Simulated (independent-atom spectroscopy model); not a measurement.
**Na4CoO3: spectra and optical constants from atomic data**

Ahead of a measurement on Na4CoO3, estimate its thin-foil X-ray spectrum, its fluorescence spectrum, its core-loss edges and its attenuation of X-rays.

Program: independent-atom spectroscopy model, version 2. Model: independent atoms, textbook formulas over atomic cross sections; no chemical shifts or fine structure; level and line energies, yields and scattering factors come from tables. All values are calculated, but those marked as tabulated.

## Step 1: The sample

```
formula          : Na4CoO3
density          : 2.814 g/cm³ (from a measured cell)
molar mass       : 198.89 g/mol
atoms per volume : 68.2 per nm³
```

| element | atoms (%) | mass (%) |
| --- | --- | --- |
| Na | 50.0 | 46.2 |
| Co | 12.5 | 29.6 |
| O | 37.5 | 24.1 |

## Step 2: EDX spectrum in the electron microscope

Model: thin-foil X-ray emission: photons = atoms x relativistic binary-encounter-Bethe cross section (averaged denominator) with Coster-Kronig feeding x tabulated yield and branching; no absorption or detector response; main K, L (from Ca) and M (from Gd) lines over 0.5 percent, close pairs merged.

The inputs of this calculation:

```json
{
  "elements": ["Na", "Co", "O"],
  "counts": [4, 1, 3],
  "density": 2.814,
  "beam_energy": 60.0,
  "range_end": 20
}
```

Units: density in g/cm³, beam_energy in keV, range_end in keV.

The script writes no log. Its result record:

```text
{
  "status": "converged",
  "line_element": ["O", "Co", "Co", "Co", "Co", "Co", "Na", "Co", "Co"],
  "line_name": ["Ka1+2", "Ll", "Ln", "La1+2", "Lb1", "Lb3+4", "Ka1+2", "Ka1+2", "Kb1+3"],
  "line_energy [keV]": [0.5249, 0.6779, 0.6929, 0.7757, 0.7907, 0.8661, 1.041, 6.9252, 7.6494],
  "line_intensity [% of strongest]": [56.279, 2.6045, 0.69276, 29.676, 8.4811, 1.6319, 100.0, 27.226, 3.6778]
}
```

Spectrum (EDX); heights are relative areas.

```
 O Kα1+2 0.5249      56.3 ##################
   Co Lℓ 0.6779      2.60 #
   Co Lη 0.6929     0.693 
Co Lα1+2 0.7757      29.7 #########
  Co Lβ1 0.7907      8.48 ###
Co Lβ3+4 0.8661      1.63 #
 Na Kα1+2 1.041       100 ################################
 Co Kα1+2 6.925      27.2 #########
 Co Kβ1+3 7.649      3.68 #
```
(% of the strongest)

## Step 3: XRF spectrum

Model: primary fluorescence of a thick sample under monochromatic X-rays (Sherman equation, cascade cross sections of xraylib); no secondary enhancement or detector response; lines over 1 keV and 0.3 percent, close pairs merged; depth is the 1/e depth of the way in and out.

The inputs of this calculation:

```json
{
  "elements": ["Na", "Co", "O"],
  "counts": [4, 1, 3],
  "density": 2.814,
  "photon_energy": 30.0,
  "incidence_angle": 30,
  "take_off_angle": 60
}
```

Units: density in g/cm³, photon_energy in keV, incidence_angle in degrees, take_off_angle in degrees.

The script writes no log. Its result record:

```text
{
  "status": "converged",
  "line_element": ["Co", "Co"],
  "line_name": ["Ka1+2", "Kb1+3"],
  "line_energy [keV]": [6.9252, 7.6494],
  "line_intensity [% of strongest]": [100.0, 17.348],
  "line_depth [um]": [61.864, 79.449]
}
```

Spectrum (XRF), without widths or background.

```
Co Kα1+2 6.925       100 ################################
Co Kβ1+3 7.649      17.3 ######
```
(% of the strongest)

## Step 4: Core-loss edges

Model: core-loss signal of a thin specimen = atoms x partial cross section (first Born, Dirac-Hartree-Slater continuum), each subshell from its own tabulated edge; single scattering, no white lines; K, p, d and f edges from 35 to 3200 eV, the lower partner alone where a pair is split widely.

The inputs of this calculation:

```json
{
  "elements": ["Na", "Co", "O"],
  "counts": [4, 1, 3],
  "density": 2.814,
  "beam_energy": 200,
  "collection_angle": 50,
  "window": 50
}
```

Units: density in g/cm³, beam_energy in keV, collection_angle in mrad, window in eV.

The script writes no log. Its result record:

```text
{
  "status": "converged",
  "edge_element": ["Co", "O", "Co", "Na"],
  "edge_name": ["M23", "K", "L23", "K"],
  "edge_energy [eV]": [58.9, 532.0, 778.1, 1070.8],
  "edge_cross_section [b]": [24003.0, 1174.3, 1641.5, 262.26],
  "edge_signal [% of strongest]": [100.0, 14.677, 6.8385, 4.3703]
}
```

Spectrum (EELS), without widths or background.

```
Co M23 58.90       100 ################################
   O K 532.0      14.7 ################
Co L23 778.1      6.84 ##########
   Na K 1071      4.37 ######
```
(bars on a logarithmic scale, % of the strongest)

## Step 5: Mass attenuation

Model: mass attenuation by the mixture rule over the Elam, Ravel and Sieber tables (photoabsorption, coherent and incoherent scattering); narrow-beam half-value layer.

The inputs of this calculation:

```json
{
  "elements": ["Na", "Co", "O"],
  "counts": [4, 1, 3],
  "density": 2.814,
  "photon_energy": [9.51, 17.48, 20, 59.54, 80, 122.1, 150, 151.0, 200, 378.0]
}
```

Units: density in g/cm³, photon_energy in keV.

The script writes no log. Its result record:

```text
{
  "status": "converged",
  "mass_attenuation [cm^2/g]": [72.201, 13.749, 9.4632, 0.54914, 0.31359, 0.18328, 0.15451, 0.15377, 0.12903, 0.095492],
  "half_value_layer [mm]": [0.034116, 0.17916, 0.26029, 4.4856, 7.8548, 13.439, 15.942, 16.019, 19.09, 25.795],
  "photo_share [%]": [98.913, 96.788, 95.842, 65.16, 46.205, 21.475, 13.51, 13.301, 6.7094, 1.3994],
  "coherent_share [%]": [0.94332, 2.2593, 2.7278, 8.1593, 8.5017, 6.7087, 5.3998, 5.3578, 3.7291, 1.4567],
  "incoherent_share [%]": [0.1438, 0.9527, 1.4301, 26.681, 45.294, 71.816, 81.09, 81.341, 89.561, 97.144]
}
```

Linear coefficient and transmission through 1 mm:

| energy (keV) | μ/ρ (cm²/g) | μ (1/cm) | half-value layer (mm) | through 1 mm |
| --- | --- | --- | --- | --- |
| 9.510 | 72.2 | 203 | 0.0341 | 1.5e-09 |
| 17.48 | 13.7 | 38.7 | 0.179 | 0.021 |
| 20.00 | 9.46 | 26.6 | 0.260 | 0.070 |
| 59.54 | 0.549 | 1.55 | 4.49 | 0.86 |
| 80.00 | 0.314 | 0.882 | 7.85 | 0.92 |
| 122.1 | 0.183 | 0.516 | 13.4 | 0.95 |
| 150.0 | 0.155 | 0.435 | 15.9 | 0.96 |
| 151.0 | 0.154 | 0.433 | 16.0 | 0.96 |
| 200.0 | 0.129 | 0.363 | 19.1 | 0.96 |
| 378.0 | 0.0955 | 0.269 | 25.8 | 0.97 |

## Step 6: Summary of results

| quantity | value |
| --- | --- |
| strongest thin-foil line | Na Kα1+2, 1.041 keV |
| strongest fluorescence line | Co Kα1+2, 6.925 keV |
| depth of that line | 61.9 μm |
| strongest loss edge | Co M23, 58.90 eV |
| half-value layer at 9.510 and 378.0 keV | 0.0341 and 25.8 mm |

What this shows: In the thin-foil spectrum the strongest is Na Kα1+2 at 1.041 keV; Na gives 43 % of the summed signal with 50 % of the atoms. In the fluorescence the strongest is Co Kα1+2 at 6.925 keV; Co gives 100 % of the summed signal with 12 % of the atoms. Na and O show nothing within the model's range and threshold. In the loss spectrum the strongest is Co M23 at 58.90 eV; Co gives 85 % of the summed signal with 12 % of the atoms. Absorption leads at 80.00 keV and Compton scattering from 122.1 keV on. These are estimates from free-atom data; close to edges a real sample differs.
